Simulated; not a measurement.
# AlAsH3 (doublet): PBE, r2SCAN, PBE0, B3LYP, wB97M-V, B2PLYP, RPA-PBE over vertical spin and charge gaps, cc-pVTZ, part 2 of 3

Gaussian basis; cc-pVTZ, all electrons in the functionals, frozen cores in the correlation of double hybrids and RPA. The steps go on from the part before.

## (15) B3LYP, charge 0, quartet

in.yaml reads:

```yaml
crystal:
  periodic: [false, false, false]
  atoms:
    - {symbol: Al, position_ang: [0.000000, 0.020463, 1.750773]}
    - {symbol: As, position_ang: [0.000000, -0.027757, -0.688843]}
    - {symbol: H, position_ang: [0.000000, 1.383794, 2.563130]}
    - {symbol: H, position_ang: [0.000000, -1.367803, 2.519896]}
    - {symbol: H, position_ang: [0.000000, 1.499472, -0.746751]}
basis:
  gaussian: {orbitals: cc-pVTZ}
magnetization: {spin_polarized: true, initial_magnetization: 3}
hamiltonian: {xc: {name: B3LYP}}
```

Run with:

```console
> dft run in.yaml --threads 2 --pin off --events-out ev --progress --plain --max-ram 24576MiB --backend cuda --devices 0, --max-vram 18GiB
```

Log, cut to the lines that bear on the results:

```text
Functional definition: B3LYP
  name "B3LYP"
  cite "Stephens, Devlin, Chabalowski & Frisch, J. Phys. Chem. 98, 11623 (1994) doi:10.1021/j100096a001"
  cite "Becke, Phys. Rev. A 38, 3098 (1988) doi:10.1103/PhysRevA.38.3098"
  cite "Lee, Yang & Parr, Phys. Rev. B 37, 785 (1988) doi:10.1103/PhysRevB.37.785"
  cite "Vosko, Wilk & Nusair, Can. J. Phys. 58, 1200 (1980) doi:10.1139/p80-159"
[...]
873 factors; their error is unknown
[...]
mean field -67485.46117454 eV, -2480.0449548758 hartree, gradient 4.0e-5 eV, S^2 3.755858; 3 other end points of the search recorded, 0 dependent functions left out
reference -67485.46142562 eV, -2480.0449641029 hartree; 26, 23 occupied and 93, 96 virtual orbitals, 873 factors
Total energy: -67485.46142562 eV, -2480.0449641029 hartree
```

Wall time 5.5 s (1 × H100 (card shared with other runs) with 2 threads of AMD EPYC 7R13, shared host); peak host memory 0.78 GiB.

From the report: ⟨S²⟩ of the determinant 3.756 (pure quartet: 3.75).

From charge 0, doublet: +93.1 kcal/mol.

## (16) B3LYP, charge 1, singlet

in.yaml: that of step 15 with these lines changed.

```diff
@@ -10,3 +10,4 @@
   gaussian: {orbitals: cc-pVTZ}
-magnetization: {spin_polarized: true, initial_magnetization: 3}
+total_charge: 1
+magnetization: {spin_polarized: true, initial_magnetization: 0}
 hamiltonian: {xc: {name: B3LYP}}
```

Run with:

```console
> dft run in.yaml --threads 1 --pin off --events-out ev --progress --plain --max-ram 4096MiB --backend cpu
```

Log, cut to the lines that bear on the results:

```text
Functional definition: B3LYP
  name "B3LYP"
  cite "Stephens, Devlin, Chabalowski & Frisch, J. Phys. Chem. 98, 11623 (1994) doi:10.1021/j100096a001"
  cite "Becke, Phys. Rev. A 38, 3098 (1988) doi:10.1103/PhysRevA.38.3098"
  cite "Lee, Yang & Parr, Phys. Rev. B 37, 785 (1988) doi:10.1103/PhysRevB.37.785"
  cite "Vosko, Wilk & Nusair, Can. J. Phys. 58, 1200 (1980) doi:10.1139/p80-159"
[...]
873 factors; their error is unknown
[...]
mean field -67480.31130312 eV, -2479.8557005920 hartree, gradient 3.3e-5 eV, S^2 0.662058; 13 other end points of the search recorded, 0 dependent functions left out
reference -67480.31155044 eV, -2479.8557096808 hartree; 24, 24 occupied and 95, 95 virtual orbitals, 873 factors
Total energy: -67480.31155044 eV, -2479.8557096808 hartree
```

Wall time 33 s (1 thread of AMD EPYC 7R13, shared host); peak memory 0.37 GiB.

From the report: ⟨S²⟩ of the determinant 0.662 (pure singlet: 0.00). The determinant is far from a pure spin state, so its energy mixes those of several spin states (harmless only where they are near-degenerate, as at dissociation).

From charge 0, doublet: +211.8 kcal/mol.

## (17) B3LYP, charge 1, triplet

in.yaml: that of step 16 with these lines changed.

```diff
@@ -11,3 +11,3 @@
 total_charge: 1
-magnetization: {spin_polarized: true, initial_magnetization: 0}
+magnetization: {spin_polarized: true, initial_magnetization: 2}
 hamiltonian: {xc: {name: B3LYP}}
```

Run with:

```console
> dft run in.yaml --threads 2 --pin off --events-out ev --progress --plain --max-ram 24576MiB --backend cuda --devices 0, --max-vram 18GiB
```

Log, cut to the lines that bear on the results:

```text
Functional definition: B3LYP
  name "B3LYP"
  cite "Stephens, Devlin, Chabalowski & Frisch, J. Phys. Chem. 98, 11623 (1994) doi:10.1021/j100096a001"
  cite "Becke, Phys. Rev. A 38, 3098 (1988) doi:10.1103/PhysRevA.38.3098"
  cite "Lee, Yang & Parr, Phys. Rev. B 37, 785 (1988) doi:10.1103/PhysRevB.37.785"
  cite "Vosko, Wilk & Nusair, Can. J. Phys. 58, 1200 (1980) doi:10.1139/p80-159"
[...]
873 factors; their error is unknown
[...]
mean field -67480.23482990 eV, -2479.8528902529 hartree, gradient 6.7e-5 eV, S^2 2.005535; 2 other end points of the search recorded, 0 dependent functions left out
reference -67480.23507382 eV, -2479.8528992167 hartree; 25, 23 occupied and 94, 96 virtual orbitals, 873 factors
Total energy: -67480.23507382 eV, -2479.8528992167 hartree
```

Wall time 3.9 s (1 × H100 (card shared with other runs) with 2 threads of AMD EPYC 7R13, shared host); peak host memory 0.78 GiB.

From the report: ⟨S²⟩ of the determinant 2.006 (pure triplet: 2.00).

From charge 0, doublet: +213.6 kcal/mol.

## (18) wB97M-V, charge 0, doublet

in.yaml: that of step 17 with these lines changed.

```diff
@@ -10,4 +10,4 @@
   gaussian: {orbitals: cc-pVTZ}
-total_charge: 1
-magnetization: {spin_polarized: true, initial_magnetization: 2}
-hamiltonian: {xc: {name: B3LYP}}
+magnetization: {spin_polarized: true, initial_magnetization: 1}
+hamiltonian: {xc: {name: wB97M-V}}
+output: {forces: true, orbitals: {seedname: orbitals}}
```

The command is unchanged.

Log:

```text
Functional definition: wB97M-V
  name "wB97M-V"
  cite "Mardirossian & Head-Gordon, J. Chem. Phys. 144, 214110 (2016) doi:10.1063/1.4952647"
  cite "Becke, J. Chem. Phys. 107, 8554 (1997) doi:10.1063/1.475007"
  cite "Vydrov & Van Voorhis, J. Chem. Phys. 133, 244103 (2010) doi:10.1063/1.3521275"
  # Of w^i u^j: cxij and so on, Table III.
  parameter omega = 0.3/bohr
  parameter cx = 0.15
  parameter cx01 = 1.007
  parameter cx10 = 0.259
  parameter css00 = 0.443
  parameter css04 = -1.437
  parameter css10 = -4.535
  parameter css20 = -3.390
  parameter css43 = 4.278
  parameter cos00 = 1.000
  parameter cos10 = 1.358
  parameter cos20 = 2.924
  parameter cos21 = -8.812
  parameter cos60 = -1.390
  parameter cos61 = 9.142
  parameter b = 6.0
  parameter c = 0.01
  gx(w, u) = 1 - cx + cx01*u + cx10*w
  gss(w, u) = css00 + css04*u^4 + css10*w + css20*w^2 + css43*w^4*u^3
  gos(w, u) = cos00 + cos10*w + (cos20 + cos21*u)*w^2 + (cos60 + cos61*u)*w^6
  exchange = spin_sum(e_x_unif_sr(omega)*gx(b97_w, b97_u_x)) + cx*exact_x_sr(omega) + exact_x_lr(omega)
  correlation = spin_sum(e_c_pw_mod_same_spin*gss(b97_w, b97_u_same))
      + integral(e_c_pw_mod_opposite_spin*gos(b97_w_opposite, b97_u_opposite)) + vv10(b, c)
845 factors; their error is unknown
189 factors; integrals over basis functions are off by at most 2.6e-5 eV
mean field evaluation 1: about -67482.8166 eV, gradient 7.2e0 eV
mean field evaluation 2: about -67483.1563 eV, gradient 2.3e0 eV
mean field evaluation 4: about -67483.1860 eV, gradient 2.1e-1 eV
mean field evaluation 8: about -67483.4456 eV, gradient 2.1e-2 eV
mean field evaluation 16: about -67483.4456 eV, gradient 2.3e-5 eV
mean field -67483.44560003 eV, -2479.9708838787 hartree, gradient 6.3e-6 eV, S^2 0.752668; 1 other end points of the search recorded, 0 dependent functions left out
the calculation of the forces begins
reference -67483.44564712 eV, -2479.9708856091 hartree; 25, 24 occupied and 94, 95 virtual orbitals, 845 factors
Total energy: -67483.44564712 eV, -2479.9708856091 hartree
Atom 0 at     0.000000     0.020463     1.750773 Å, force    -0.000000    -0.000364     0.049012 eV/Å
Atom 1 at     0.000000    -0.027757    -0.688843 Å, force    -0.000000     0.127790     0.070636 eV/Å
Atom 2 at     0.000000     1.383794     2.563130 Å, force     0.000000    -0.105728    -0.072423 eV/Å
Atom 3 at     0.000000    -1.367803     2.519896 Å, force     0.000000     0.103882    -0.058550 eV/Å
Atom 4 at     0.000000     1.499472    -0.746751 Å, force     0.000000    -0.125580     0.011325 eV/Å
Dipole moment:     0.000000     0.050335     0.051676 e Å
```

Wall time 7 s (1 × H100 (card shared with other runs) with 2 threads of AMD EPYC 7R13, shared host); peak host memory 0.88 GiB.

From the report: ⟨S²⟩ of the determinant 0.753 (pure doublet: 0.75).

## (19) wB97M-V, charge 0, quartet

in.yaml: that of step 18 with these lines changed.

```diff
@@ -10,3 +10,3 @@
   gaussian: {orbitals: cc-pVTZ}
-magnetization: {spin_polarized: true, initial_magnetization: 1}
+magnetization: {spin_polarized: true, initial_magnetization: 3}
 hamiltonian: {xc: {name: wB97M-V}}
```

The command is unchanged.

Log:

```text
Functional definition: wB97M-V
  name "wB97M-V"
  cite "Mardirossian & Head-Gordon, J. Chem. Phys. 144, 214110 (2016) doi:10.1063/1.4952647"
  cite "Becke, J. Chem. Phys. 107, 8554 (1997) doi:10.1063/1.475007"
  cite "Vydrov & Van Voorhis, J. Chem. Phys. 133, 244103 (2010) doi:10.1063/1.3521275"
  # Of w^i u^j: cxij and so on, Table III.
  parameter omega = 0.3/bohr
  parameter cx = 0.15
  parameter cx01 = 1.007
  parameter cx10 = 0.259
  parameter css00 = 0.443
  parameter css04 = -1.437
  parameter css10 = -4.535
  parameter css20 = -3.390
  parameter css43 = 4.278
  parameter cos00 = 1.000
  parameter cos10 = 1.358
  parameter cos20 = 2.924
  parameter cos21 = -8.812
  parameter cos60 = -1.390
  parameter cos61 = 9.142
  parameter b = 6.0
  parameter c = 0.01
  gx(w, u) = 1 - cx + cx01*u + cx10*w
  gss(w, u) = css00 + css04*u^4 + css10*w + css20*w^2 + css43*w^4*u^3
  gos(w, u) = cos00 + cos10*w + (cos20 + cos21*u)*w^2 + (cos60 + cos61*u)*w^6
  exchange = spin_sum(e_x_unif_sr(omega)*gx(b97_w, b97_u_x)) + cx*exact_x_sr(omega) + exact_x_lr(omega)
  correlation = spin_sum(e_c_pw_mod_same_spin*gss(b97_w, b97_u_same))
      + integral(e_c_pw_mod_opposite_spin*gos(b97_w_opposite, b97_u_opposite)) + vv10(b, c)
845 factors; their error is unknown
189 factors; integrals over basis functions are off by at most 2.6e-5 eV
mean field evaluation 1: about -67478.0069 eV, gradient 1.1e1 eV
mean field evaluation 2: about -67478.8210 eV, gradient 6.8e0 eV
mean field evaluation 4: about -67479.0164 eV, gradient 4.4e-1 eV
mean field evaluation 8: about -67479.2814 eV, gradient 1.3e-1 eV
mean field evaluation 16: about -67479.2817 eV, gradient 5.7e-4 eV
mean field evaluation 32: about -67478.3912 eV, gradient 3.7e0 eV
mean field -67479.28170460 eV, -2479.8178635441 hartree, gradient 6.4e-5 eV, S^2 3.755581; 4 other end points of the search recorded, 0 dependent functions left out
the calculation of the forces begins
reference -67479.28174864 eV, -2479.8178651624 hartree; 26, 23 occupied and 93, 96 virtual orbitals, 845 factors
Total energy: -67479.28174864 eV, -2479.8178651624 hartree
Atom 0 at     0.000000     0.020463     1.750773 Å, force    -0.000000    -0.473370     2.998442 eV/Å
Atom 1 at     0.000000    -0.027757    -0.688843 Å, force    -0.000000     0.494794    -1.370655 eV/Å
Atom 2 at     0.000000     1.383794     2.563130 Å, force     0.000000     0.257002    -0.726975 eV/Å
Atom 3 at     0.000000    -1.367803     2.519896 Å, force     0.000000    -0.087213    -0.582244 eV/Å
Atom 4 at     0.000000     1.499472    -0.746751 Å, force     0.000000    -0.191213    -0.318569 eV/Å
Dipole moment:     0.000000     0.081787    -0.977832 e Å
```

Run time: 14 s. Hardware: 1 × H100 (card shared with other runs) with 2 threads of AMD EPYC 7R13, shared host; peak host memory 0.88 GiB.

From the report: ⟨S²⟩ of the determinant 3.756 (pure quartet: 3.75).

From charge 0, doublet: +96.0 kcal/mol.

## (20) wB97M-V, charge 1, singlet

in.yaml: that of step 19 with these lines changed.

```diff
@@ -10,4 +10,5 @@
   gaussian: {orbitals: cc-pVTZ}
-magnetization: {spin_polarized: true, initial_magnetization: 3}
+total_charge: 1
+magnetization: {spin_polarized: true, initial_magnetization: 0}
 hamiltonian: {xc: {name: wB97M-V}}
-output: {forces: true, orbitals: {seedname: orbitals}}
+output: {orbitals: {seedname: orbitals}}
```

Run with:

```console
> dft run in.yaml --threads 1 --pin off --events-out ev --progress --plain --max-ram 4096MiB --backend cpu
```

Log, cut to the lines that bear on the results:

```text
Functional definition: wB97M-V
  name "wB97M-V"
  cite "Mardirossian & Head-Gordon, J. Chem. Phys. 144, 214110 (2016) doi:10.1063/1.4952647"
  cite "Becke, J. Chem. Phys. 107, 8554 (1997) doi:10.1063/1.475007"
  cite "Vydrov & Van Voorhis, J. Chem. Phys. 133, 244103 (2010) doi:10.1063/1.3521275"
  # Of w^i u^j: cxij and so on, Table III.
[...]
  gx(w, u) = 1 - cx + cx01*u + cx10*w
[...]
      + integral(e_c_pw_mod_opposite_spin*gos(b97_w_opposite, b97_u_opposite)) + vv10(b, c)
845 factors; their error is unknown
189 factors; integrals over basis functions are off by at most 2.6e-5 eV
[...]
mean field -67474.30520947 eV, -2479.6349807213 hartree, gradient 2.7e-5 eV, S^2 0.537179; 5 other end points of the search recorded, 0 dependent functions left out
reference -67474.30525960 eV, -2479.6349825635 hartree; 24, 24 occupied and 95, 95 virtual orbitals, 845 factors
Total energy: -67474.30525960 eV, -2479.6349825635 hartree
```

Run time: 55 s. Hardware: 1 thread of AMD EPYC 7R13, shared host; peak memory 0.56 GiB.

From the report: ⟨S²⟩ of the determinant 0.537 (pure singlet: 0.00). The determinant is far from a pure spin state, so its energy mixes those of several spin states (harmless only where they are near-degenerate, as at dissociation).

From charge 0, doublet: +210.8 kcal/mol.

## (21) wB97M-V, charge 1, triplet

in.yaml: that of step 20 with these lines changed.

```diff
@@ -11,3 +11,3 @@
 total_charge: 1
-magnetization: {spin_polarized: true, initial_magnetization: 0}
+magnetization: {spin_polarized: true, initial_magnetization: 2}
 hamiltonian: {xc: {name: wB97M-V}}
```

Run with:

```console
> dft run in.yaml --threads 2 --pin off --events-out ev --progress --plain --max-ram 24576MiB --backend cuda --devices 0, --max-vram 18GiB
```

Log, cut to the lines that bear on the results:

```text
Functional definition: wB97M-V
  name "wB97M-V"
  cite "Mardirossian & Head-Gordon, J. Chem. Phys. 144, 214110 (2016) doi:10.1063/1.4952647"
  cite "Becke, J. Chem. Phys. 107, 8554 (1997) doi:10.1063/1.475007"
  cite "Vydrov & Van Voorhis, J. Chem. Phys. 133, 244103 (2010) doi:10.1063/1.3521275"
  # Of w^i u^j: cxij and so on, Table III.
[...]
  gx(w, u) = 1 - cx + cx01*u + cx10*w
[...]
      + integral(e_c_pw_mod_opposite_spin*gos(b97_w_opposite, b97_u_opposite)) + vv10(b, c)
845 factors; their error is unknown
189 factors; integrals over basis functions are off by at most 2.6e-5 eV
[...]
mean field -67474.23427232 eV, -2479.6323738292 hartree, gradient 5.1e-5 eV, S^2 2.005972; 0 other end points of the search recorded, 0 dependent functions left out
reference -67474.23432146 eV, -2479.6323756348 hartree; 25, 23 occupied and 94, 96 virtual orbitals, 845 factors
Total energy: -67474.23432146 eV, -2479.6323756348 hartree
```

It took 6 s on 1 × H100 (card shared with other runs) with 2 threads of AMD EPYC 7R13, shared host; peak host memory 0.86 GiB.

From the report: ⟨S²⟩ of the determinant 2.006 (pure triplet: 2.00).

From charge 0, doublet: +212.4 kcal/mol.

## (22) B2PLYP, charge 0, doublet

in.yaml: that of step 21 with these lines changed.

```diff
@@ -10,5 +10,4 @@
   gaussian: {orbitals: cc-pVTZ}
-total_charge: 1
-magnetization: {spin_polarized: true, initial_magnetization: 2}
-hamiltonian: {xc: {name: wB97M-V}}
-output: {orbitals: {seedname: orbitals}}
+magnetization: {spin_polarized: true, initial_magnetization: 1}
+hamiltonian: {xc: {name: B2PLYP}}
+correlation: {electrons: outside_noble_gas}
```

Same command.

Log, cut to the lines that bear on the results:

```text
Functional definition: B2PLYP
  name "B2PLYP"
  cite "Grimme, J. Chem. Phys. 124, 034108 (2006) doi:10.1063/1.2148954"
  cite "Becke, Phys. Rev. A 38, 3098 (1988) doi:10.1103/PhysRevA.38.3098"
  cite "Lee, Yang & Parr, Phys. Rev. B 37, 785 (1988) doi:10.1103/PhysRevB.37.785"
[...]
731 factors; integrals over basis functions are off by at most 1.3e-3 eV
[...]
mean field -67471.26530066 eV, -2479.5232661331 hartree, gradient 8.3e-6 eV, S^2 0.755089; 2 other end points of the search recorded, 0 dependent functions left out
19 core orbitals not correlated: weight in the atoms' cores, before any rotation towards them, 1.000 or more for the frozen orbitals, at most 0.000 for the correlated occupied ones
reference -67471.26545807 eV, -2479.5232719179 hartree; 6, 5 occupied and 94, 95 virtual orbitals, 731 factors
second order -6.67920554 eV of doubles, -0.00000000 eV of singles
Total energy: -67473.06884357 eV, -2479.5895451125 hartree
```

Wall time 6.5 s (1 × H100 (card shared with other runs) with 2 threads of AMD EPYC 7R13, shared host); peak host memory 0.78 GiB.

From the report: ⟨S²⟩ of the determinant 0.755 (pure doublet: 0.75).

## (23) B2PLYP, charge 0, quartet

in.yaml: that of step 22 with these lines changed.

```diff
@@ -10,3 +10,3 @@
   gaussian: {orbitals: cc-pVTZ}
-magnetization: {spin_polarized: true, initial_magnetization: 1}
+magnetization: {spin_polarized: true, initial_magnetization: 3}
 hamiltonian: {xc: {name: B2PLYP}}
```

Launched as before.

Log, cut to the lines that bear on the results:

```text
Functional definition: B2PLYP
  name "B2PLYP"
  cite "Grimme, J. Chem. Phys. 124, 034108 (2006) doi:10.1063/1.2148954"
  cite "Becke, Phys. Rev. A 38, 3098 (1988) doi:10.1103/PhysRevA.38.3098"
  cite "Lee, Yang & Parr, Phys. Rev. B 37, 785 (1988) doi:10.1103/PhysRevB.37.785"
[...]
732 factors; integrals over basis functions are off by at most 1.3e-3 eV
[...]
mean field -67467.24773725 eV, -2479.3756234009 hartree, gradient 9.7e-6 eV, S^2 3.761595; 2 other end points of the search recorded, 0 dependent functions left out
19 core orbitals not correlated: weight in the atoms' cores, before any rotation towards them, 1.000 or more for the frozen orbitals, at most 0.000 for the correlated occupied ones
reference -67467.24789562 eV, -2479.3756292211 hartree; 7, 4 occupied and 93, 96 virtual orbitals, 732 factors
second order -6.31807590 eV of doubles, -0.00000000 eV of singles
Total energy: -67468.95377612 eV, -2479.4383191729 hartree
```

Run time: 6 s. Hardware: 1 × H100 (card shared with other runs) with 2 threads of AMD EPYC 7R13, shared host; peak host memory 0.77 GiB.

From the report: ⟨S²⟩ of the determinant 3.762 (pure quartet: 3.75).

From charge 0, doublet: +94.9 kcal/mol.

## (24) B2PLYP, charge 1, singlet

in.yaml: that of step 23 with these lines changed.

```diff
@@ -10,3 +10,4 @@
   gaussian: {orbitals: cc-pVTZ}
-magnetization: {spin_polarized: true, initial_magnetization: 3}
+total_charge: 1
+magnetization: {spin_polarized: true, initial_magnetization: 0}
 hamiltonian: {xc: {name: B2PLYP}}
```

Run with:

```console
> dft run in.yaml --threads 1 --pin off --events-out ev --progress --plain --max-ram 4096MiB --backend cpu
```

Log, cut to the lines that bear on the results:

```text
Functional definition: B2PLYP
  name "B2PLYP"
  cite "Grimme, J. Chem. Phys. 124, 034108 (2006) doi:10.1063/1.2148954"
  cite "Becke, Phys. Rev. A 38, 3098 (1988) doi:10.1103/PhysRevA.38.3098"
  cite "Lee, Yang & Parr, Phys. Rev. B 37, 785 (1988) doi:10.1103/PhysRevB.37.785"
[...]
731 factors; integrals over basis functions are off by at most 1.3e-3 eV
[...]
mean field -67462.38476067 eV, -2479.1969123077 hartree, gradient 1.7e-6 eV, S^2 0.692689; 5 other end points of the search recorded, 0 dependent functions left out
19 core orbitals not correlated: weight in the atoms' cores, before any rotation towards them, 1.000 or more for the frozen orbitals, at most 0.000 for the correlated occupied ones
reference -67462.38491719 eV, -2479.1969180600 hartree; 5, 5 occupied and 95, 95 virtual orbitals, 731 factors
second order -5.70831589 eV of doubles, -0.00000000 eV of singles
Total energy: -67463.92616248 eV, -2479.2535577797 hartree
```

It took 16 s on 1 thread of AMD EPYC 7R13, shared host; peak memory 0.31 GiB.

From the report: ⟨S²⟩ of the determinant 0.693 (pure singlet: 0.00). The determinant is far from a pure spin state, so its energy mixes those of several spin states (harmless only where they are near-degenerate, as at dissociation).

From charge 0, doublet: +210.8 kcal/mol.

## (25) B2PLYP, charge 1, triplet

in.yaml: that of step 24 with these lines changed.

```diff
@@ -11,3 +11,3 @@
 total_charge: 1
-magnetization: {spin_polarized: true, initial_magnetization: 0}
+magnetization: {spin_polarized: true, initial_magnetization: 2}
 hamiltonian: {xc: {name: B2PLYP}}
```

Run with:

```console
> dft run in.yaml --threads 2 --pin off --events-out ev --progress --plain --max-ram 24576MiB --backend cuda --devices 0, --max-vram 18GiB
```

Log, cut to the lines that bear on the results:

```text
Functional definition: B2PLYP
  name "B2PLYP"
  cite "Grimme, J. Chem. Phys. 124, 034108 (2006) doi:10.1063/1.2148954"
  cite "Becke, Phys. Rev. A 38, 3098 (1988) doi:10.1103/PhysRevA.38.3098"
  cite "Lee, Yang & Parr, Phys. Rev. B 37, 785 (1988) doi:10.1103/PhysRevB.37.785"
[...]
731 factors; integrals over basis functions are off by at most 1.3e-3 eV
[...]
mean field -67462.33700722 eV, -2479.1951574008 hartree, gradient 3.1e-6 eV, S^2 2.010971; 0 other end points of the search recorded, 0 dependent functions left out
19 core orbitals not correlated: weight in the atoms' cores, before any rotation towards them, 1.000 or more for the frozen orbitals, at most 0.000 for the correlated occupied ones
reference -67462.33716193 eV, -2479.1951630866 hartree; 6, 4 occupied and 94, 96 virtual orbitals, 731 factors
second order -5.72237665 eV of doubles, -0.00000000 eV of singles
Total energy: -67463.88220363 eV, -2479.2519423216 hartree
```

Run time: 4.5 s. Hardware: 1 × H100 (card shared with other runs) with 2 threads of AMD EPYC 7R13, shared host; peak host memory 0.77 GiB.

From the report: ⟨S²⟩ of the determinant 2.011 (pure triplet: 2.00).

From charge 0, doublet: +211.8 kcal/mol.

[end of part 2 of 3]
